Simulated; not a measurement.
# C₂H₃F₂Ga: one molecule under many settings, part 2 of 2

Gaussian basis; the settings change from run to run.

### Step 7. PBE0-DH/aug-pcseg-2

Options: a point charge of -1.00 e beside it, high accuracy.

File in.yaml:

```yaml
crystal:
  periodic: [false, false, false]
  atoms:
    - {symbol: F, position_ang: [-1.475992, 1.416121, -0.156533]}
    - {symbol: C, position_ang: [-0.948396, 0.684559, 0.824318]}
    - {symbol: C, position_ang: [0.036282, -0.176793, 0.584860]}
    - {symbol: F, position_ang: [0.482913, -0.858005, 1.670272]}
    - {symbol: Ga, position_ang: [0.884766, -0.546034, -1.149139]}
    - {symbol: H, position_ang: [-1.398084, 0.868285, 1.794992]}
    - {symbol: H, position_ang: [2.032771, -1.604921, -1.154933]}
    - {symbol: H, position_ang: [0.385741, 0.216788, -2.413847]}
basis:
  gaussian: {orbitals: aug-pcseg-2, point_charges: [{charge: -1.00, position_ang: [5.504, -0.419, 0.412]}]}
hamiltonian: {xc: {name: PBE0-DH}}
accuracy: high
output: {forces: true}
```

The run is started by

```
> dft run in.yaml --threads 4 --pin off --events-out ev --progress --plain --max-ram 10444MiB
```

The program printed:

```text
Functional definition: PBE0-DH
  name "PBE0-DH"
  cite "Brémond & Adamo, J. Chem. Phys. 135, 024106 (2011) doi:10.1063/1.3604569"
  cite "Perdew, Burke & Ernzerhof, Phys. Rev. Lett. 77, 3865 (1996) doi:10.1103/PhysRevLett.77.3865"
  parameter a = 1/2
  parameter c = 1/8
  exchange = (1 - a)*pbe_x + a*exact_x
  correlation = (1 - c)*pbe_c + c*(mp2_os + mp2_ss)
4736 factors; integrals over basis functions are off by at most 4.1e-9 eV
mean field evaluation 1: about -59912.4659 eV, gradient 3.3e1 eV
mean field evaluation 2: about -59912.5487 eV, gradient 3.3e1 eV
mean field evaluation 4: about -59914.7430 eV, gradient 2.9e0 eV
mean field evaluation 8: about -59914.7575 eV, gradient 1.0e-1 eV
mean field evaluation 16: about -59914.7576 eV, gradient 3.0e-5 eV
mean field -59914.75755671 eV, -2201.8267285279 hartree, gradient 9.2e-8 eV, S^2 0.000000; 0 other end points of the search recorded, 0 dependent functions left out
13 core orbitals not correlated: weight in the atoms' cores, before any rotation towards them, 1.000 or more for the frozen orbitals, at most 0.000 for the correlated occupied ones
reference -59914.75756093 eV, -2201.8267286831 hartree; 19, 19 occupied and 280, 280 virtual orbitals, 4736 factors
second order -32.05172823 eV of doubles, -0.00000000 eV of singles
the calculation of the forces begins
Total energy: -59918.76402696 eV, -2201.9739635939 hartree
Atom 0 at    -1.475992     1.416121    -0.156533 Å, force    -0.036260     0.020944    -0.014212 eV/Å
Atom 1 at    -0.948396     0.684559     0.824318 Å, force     0.186757    -0.254731     0.201761 eV/Å
Atom 2 at     0.036282    -0.176793     0.584860 Å, force    -0.211370     0.071956     0.275470 eV/Å
Atom 3 at     0.482913    -0.858005     1.670272 Å, force    -0.206977     0.206802    -0.304518 eV/Å
Atom 4 at     0.884766    -0.546034    -1.149139 Å, force     0.631185    -0.143239     0.047753 eV/Å
Atom 5 at    -1.398084     0.868285     1.794992 Å, force     0.091107    -0.001745    -0.174030 eV/Å
Atom 6 at     2.032771    -1.604921    -1.154933 Å, force    -0.291502     0.063041    -0.052037 eV/Å
Atom 7 at     0.385741     0.216788    -2.413847 Å, force    -0.085435     0.002499     0.066805 eV/Å
Dipole moment:     0.235795    -0.025018    -0.016817 e Å
```

Wall time 2.1 min (4 threads of Arm Neoverse V1, shared host); peak memory 3.1 GiB.

Largest force 0.649 eV/Å, dipole 1.14 D.

### Step 8. HSE06/def2-TZVPP

Options: charge -1, multiplicity 2, a grid of angular degree 47, relativity set to none.

in.yaml, as its differences from that of step 7:

```diff
@@ -12,5 +12,6 @@
 basis:
-  gaussian: {orbitals: aug-pcseg-2, point_charges: [{charge: -1.00, position_ang: [5.504, -0.419, 0.412]}]}
-hamiltonian: {xc: {name: PBE0-DH}}
-accuracy: high
+  gaussian: {orbitals: def2-TZVPP, final_grid: {core_spheres: 20, valence_spheres: 16, degree: 47}}
+total_charge: -1
+magnetization: {spin_polarized: true, initial_magnetization: 1}
+hamiltonian: {xc: {name: HSE06}, pseudopotentials: {relativity: none}}
 output: {forces: true}
```

Same command.

The program printed:

```text
Functional definition: HSE06
  name "HSE06"
  cite "Heyd, Scuseria & Ernzerhof, J. Chem. Phys. 118, 8207 (2003) doi:10.1063/1.1564060"
  cite "Krukau, Vydrov, Izmaylov & Scuseria, J. Chem. Phys. 125, 224106 (2006) doi:10.1063/1.2404663"
  cite "Heyd & Scuseria, J. Chem. Phys. 120, 7274 (2004) doi:10.1063/1.1668634"
  cite "Ernzerhof & Perdew, J. Chem. Phys. 109, 3313 (1998) doi:10.1063/1.476928"
  cite "Perdew, Burke & Ernzerhof, Phys. Rev. Lett. 77, 3865 (1996) doi:10.1103/PhysRevLett.77.3865"
  parent pbe
  parameter a = 0.25
  parameter omega = 0.11/bohr
  # The whole range is PBE's own exchange, as in plane waves. The composition of these papers is wPBEh.
  exchange = pbe_x - a*pbe_x_sr(omega) + a*exact_x_sr(omega)
  correlation = pbe_c
1262 factors; their error is unknown
96 factors; integrals over basis functions are off by at most 5.1e-7 eV
mean field evaluation 1: about -59918.2266 eV, gradient 3.0e1 eV
mean field evaluation 2: about -59916.6994 eV, gradient 4.2e1 eV
mean field evaluation 4: about -59921.2861 eV, gradient 1.8e0 eV
mean field evaluation 8: about -59921.3043 eV, gradient 1.3e-1 eV
mean field evaluation 16: about -59921.5170 eV, gradient 4.2e-3 eV
mean field -59921.51704767 eV, -2202.0751352389 hartree, gradient 5.0e-5 eV, S^2 0.759918; 0 other end points of the search recorded, 0 dependent functions left out
the calculation of the forces begins
reference -59921.51708836 eV, -2202.0751367342 hartree; 33, 32 occupied and 181, 182 virtual orbitals, 1262 factors
Total energy: -59921.51708836 eV, -2202.0751367342 hartree
Atom 0 at    -1.475992     1.416121    -0.156533 Å, force    -0.396533     0.536683    -0.675622 eV/Å
Atom 1 at    -0.948396     0.684559     0.824318 Å, force    -0.074766    -0.223362     1.191790 eV/Å
Atom 2 at     0.036282    -0.176793     0.584860 Å, force     0.302441    -0.044679    -0.974754 eV/Å
Atom 3 at     0.482913    -0.858005     1.670272 Å, force     0.038526    -0.182545     0.613269 eV/Å
Atom 4 at     0.884766    -0.546034    -1.149139 Å, force     0.038828    -0.046061     0.034266 eV/Å
Atom 5 at    -1.398084     0.868285     1.794992 Å, force    -0.042226     0.034029     0.018185 eV/Å
Atom 6 at     2.032771    -1.604921    -1.154933 Å, force     0.175483    -0.158359    -0.020238 eV/Å
Atom 7 at     0.385741     0.216788    -2.413847 Å, force    -0.041752     0.084293    -0.186897 eV/Å
Dipole moment:    -0.351543     0.209767     0.487729 e Å
```

Run time: 12 s. Hardware: 4 threads of Arm Neoverse V1, shared host; peak memory 0.81 GiB.

Largest force 1.215 eV/Å, ⟨S²⟩ 0.760.

### Step 9. wPBEh/x2c-TZVPPall

Options: a point charge of 0.50 e beside it.

in.yaml, as its differences from that of step 8:

```diff
@@ -12,6 +12,4 @@
 basis:
-  gaussian: {orbitals: def2-TZVPP, final_grid: {core_spheres: 20, valence_spheres: 16, degree: 47}}
-total_charge: -1
-magnetization: {spin_polarized: true, initial_magnetization: 1}
-hamiltonian: {xc: {name: HSE06}, pseudopotentials: {relativity: none}}
+  gaussian: {orbitals: x2c-TZVPPall, point_charges: [{charge: 0.50, position_ang: [5.827, 0.250, 0.448]}]}
+hamiltonian: {xc: {name: wPBEh}}
 output: {forces: true}
```

Same command.

The program printed:

```text
Functional definition: wPBEh
  name "wPBEh"
  cite "Heyd, Scuseria & Ernzerhof, J. Chem. Phys. 118, 8207 (2003) doi:10.1063/1.1564060"
  cite "Krukau, Vydrov, Izmaylov & Scuseria, J. Chem. Phys. 125, 224106 (2006) doi:10.1063/1.2404663"
  cite "Heyd & Scuseria, J. Chem. Phys. 120, 7274 (2004) doi:10.1063/1.1668634"
  cite "Ernzerhof & Perdew, J. Chem. Phys. 109, 3313 (1998) doi:10.1063/1.476928"
  cite "Perdew, Burke & Ernzerhof, Phys. Rev. Lett. 77, 3865 (1996) doi:10.1103/PhysRevLett.77.3865"
  parent pbe
  parameter a = 0.25
  parameter omega = 0.11/bohr
  exchange = wpbe_x - a*pbe_x_sr(omega) + a*exact_x_sr(omega)
  correlation = pbe_c
1254 factors; their error is unknown
97 factors; integrals over basis functions are off by at most 4.9e-7 eV
mean field evaluation 1: about -60441.4693 eV, gradient 4.6e1 eV
mean field evaluation 2: about -60436.1508 eV, gradient 6.7e1 eV
mean field evaluation 4: about -60445.1129 eV, gradient 5.4e0 eV
mean field evaluation 8: about -60445.3828 eV, gradient 3.9e-1 eV
mean field evaluation 16: about -60445.3830 eV, gradient 1.3e-4 eV
mean field -60445.38298320 eV, -2221.3268532806 hartree, gradient 2.3e-5 eV, S^2 0.000000; 0 other end points of the search recorded, 0 dependent functions left out
the calculation of the forces begins
reference -60445.38302156 eV, -2221.3268546901 hartree; 32, 32 occupied and 182, 182 virtual orbitals, 1254 factors
Total energy: -60445.38302156 eV, -2221.3268546901 hartree
Relativity: scalar
Atom 0 at    -1.475992     1.416121    -0.156533 Å, force     0.045624    -0.046104     0.052013 eV/Å
Atom 1 at    -0.948396     0.684559     0.824318 Å, force    -0.067009     0.081750    -0.039986 eV/Å
Atom 2 at     0.036282    -0.176793     0.584860 Å, force     0.093273    -0.003246    -0.182754 eV/Å
Atom 3 at     0.482913    -0.858005     1.670272 Å, force     0.064079    -0.045960     0.059777 eV/Å
Atom 4 at     0.884766    -0.546034    -1.149139 Å, force    -0.226937     0.028776    -0.053309 eV/Å
Atom 5 at    -1.398084     0.868285     1.794992 Å, force     0.012370    -0.024248    -0.037659 eV/Å
Atom 6 at     2.032771    -1.604921    -1.154933 Å, force    -0.030491     0.131573     0.029416 eV/Å
Atom 7 at     0.385741     0.216788    -2.413847 Å, force     0.106334    -0.105419     0.163910 eV/Å
Dipole moment:    -0.151761     0.058903    -0.017573 e Å
```

Wall time 4.7 s (4 threads of Arm Neoverse V1, shared host); peak memory 0.6 GiB.

Largest force 0.235 eV/Å, dipole 0.79 D.

### Step 10. r2SCAN/def2-TZVP

Options: D3(BJ) dispersion.

in.yaml, as its differences from that of step 9:

```diff
@@ -12,4 +12,4 @@
 basis:
-  gaussian: {orbitals: x2c-TZVPPall, point_charges: [{charge: 0.50, position_ang: [5.827, 0.250, 0.448]}]}
-hamiltonian: {xc: {name: wPBEh}}
+  gaussian: {orbitals: def2-TZVP}
+hamiltonian: {xc: {name: r2SCAN}, dispersion: d3bj}
 output: {forces: true}
```

Same command.

The program printed:

```text
Warning: the engine holds no damping parameters fitted to this dispersion correction and functional, so the run takes those fitted to r2scan beside the three-body term, which d3bj leaves out (hamiltonian.dispersion, under Limitations)
Functional definition: r2SCAN
  name "r2SCAN"
  cite "Furness, Kaplan, Ning, Perdew & Sun, J. Phys. Chem. Lett. 11, 8208 (2020) doi:10.1021/acs.jpclett.0c02405"
  cite "Furness, Kaplan, Ning, Perdew & Sun, J. Phys. Chem. Lett. 11, 9248 (2020) doi:10.1021/acs.jpclett.0c03077"
  parent r2scan
  parameter k0 = 0.174
  parameter k1 = 0.065
  parameter a1 = 4.9479
  exchange = r2scan_x(k0 = k0, k1 = k1, a1 = a1)
  correlation = r2scan_c
1172 factors; their error is unknown
mean field evaluation 1: about -59927.6420 eV, gradient 5.1e1 eV
mean field evaluation 2: about -59912.1376 eV, gradient 9.0e1 eV
mean field evaluation 4: about -59932.0496 eV, gradient 1.1e1 eV
mean field evaluation 8: about -59932.3525 eV, gradient 1.8e-1 eV
mean field evaluation 16: about -59932.3284 eV, gradient 9.1e-4 eV
mean field -59932.32840304 eV, -2202.4724452203 hartree, gradient 1.6e-5 eV, S^2 0.000000; 0 other end points of the search recorded, 0 dependent functions left out
the calculation of the forces begins
reference -59932.32841470 eV, -2202.4724456488 hartree; 32, 32 occupied and 158, 158 virtual orbitals, 1172 factors
Total energy: -59932.36486538 eV, -2202.4737851867 hartree
Atom 0 at    -1.475992     1.416121    -0.156533 Å, force    -0.117083     0.166762    -0.237915 eV/Å
Atom 1 at    -0.948396     0.684559     0.824318 Å, force    -0.095284     0.011123     0.317001 eV/Å
Atom 2 at     0.036282    -0.176793     0.584860 Å, force     0.168176    -0.044301    -0.462834 eV/Å
Atom 3 at     0.482913    -0.858005     1.670272 Å, force     0.106837    -0.167920     0.283216 eV/Å
Atom 4 at     0.884766    -0.546034    -1.149139 Å, force     0.008809    -0.006704    -0.006223 eV/Å
Atom 5 at    -1.398084     0.868285     1.794992 Å, force    -0.028722     0.020696     0.026311 eV/Å
Atom 6 at     2.032771    -1.604921    -1.154933 Å, force    -0.067989     0.059997     0.008037 eV/Å
Atom 7 at     0.385741     0.216788    -2.413847 Å, force     0.025256    -0.039652     0.072407 eV/Å
Dipole moment:    -0.052284     0.047831     0.003901 e Å
```

Wall time 3.8 s (4 threads of Arm Neoverse V1, shared host); peak memory 0.25 GiB.

Largest force 0.494 eV/Å, dipole 0.34 D.

### Step 11. All runs side by side

| level | charge | multiplicity | geometry | functions | energy (eV) | time |
| --- | --- | --- | --- | --- | --- | --- |
| BHLYP/6-31G | 0 | 1 | shaken, point charge | 71 | -59891.831 | 2.7 s |
| B97/def2-mTZVPP | 0 | 1 | relaxed | 137 | -59930.789 | 2.9 s |
| HF/def2-mTZVPP | 0 | 1 | scaled | 137 | -59846.240 | 4.6 s |
| PBEsol/6-31G* | 0 | 1 | relaxed | 101 | -59845.348 | 3.6 s |
| wB97X/def2-TZVPD | 0 | 1 | relaxed | 235 | -59935.463 | 9.5 s |
| PBE0-DH/aug-pcseg-2 | 0 | 1 | relaxed, point charge | 312 | -59918.764 | 2.1 min |
| HSE06/def2-TZVPP | -1 | 2 | relaxed | 214 | -59921.517 | 12 s |
| wPBEh/x2c-TZVPPall | 0 | 1 | relaxed, point charge | 214 | -60445.383 | 4.7 s |
| r2SCAN/def2-TZVP | 0 | 1 | relaxed | 190 | -59932.365 | 3.8 s |

### Step 12. Summary of results

What follows sums up all 2 parts.

| quantity | value |
| --- | --- |
| runs | 9 |
| quickest | BHLYP/6-31G, 2.7 s |
| slowest | PBE0-DH/aug-pcseg-2, 2.1 min |
| spread of total energies, same state and geometry | 90.1 eV |
| dipole, same state and geometry | 0.34 to 0.56 D |

**Reading.** PBE0-DH/aug-pcseg-2 took 46 times as long as BHLYP/6-31G. The jobs differ in tasks and options as well as level. The totals spread over 90 eV; they can't be compared across methods or bases. At the PBE0-D4/def2-TZVP geometry and in the same state, the sound runs without point charges leave forces up to 1.22 eV/Å (PBEsol/6-31G*), against 6.7 eV/Å where the atoms were moved.
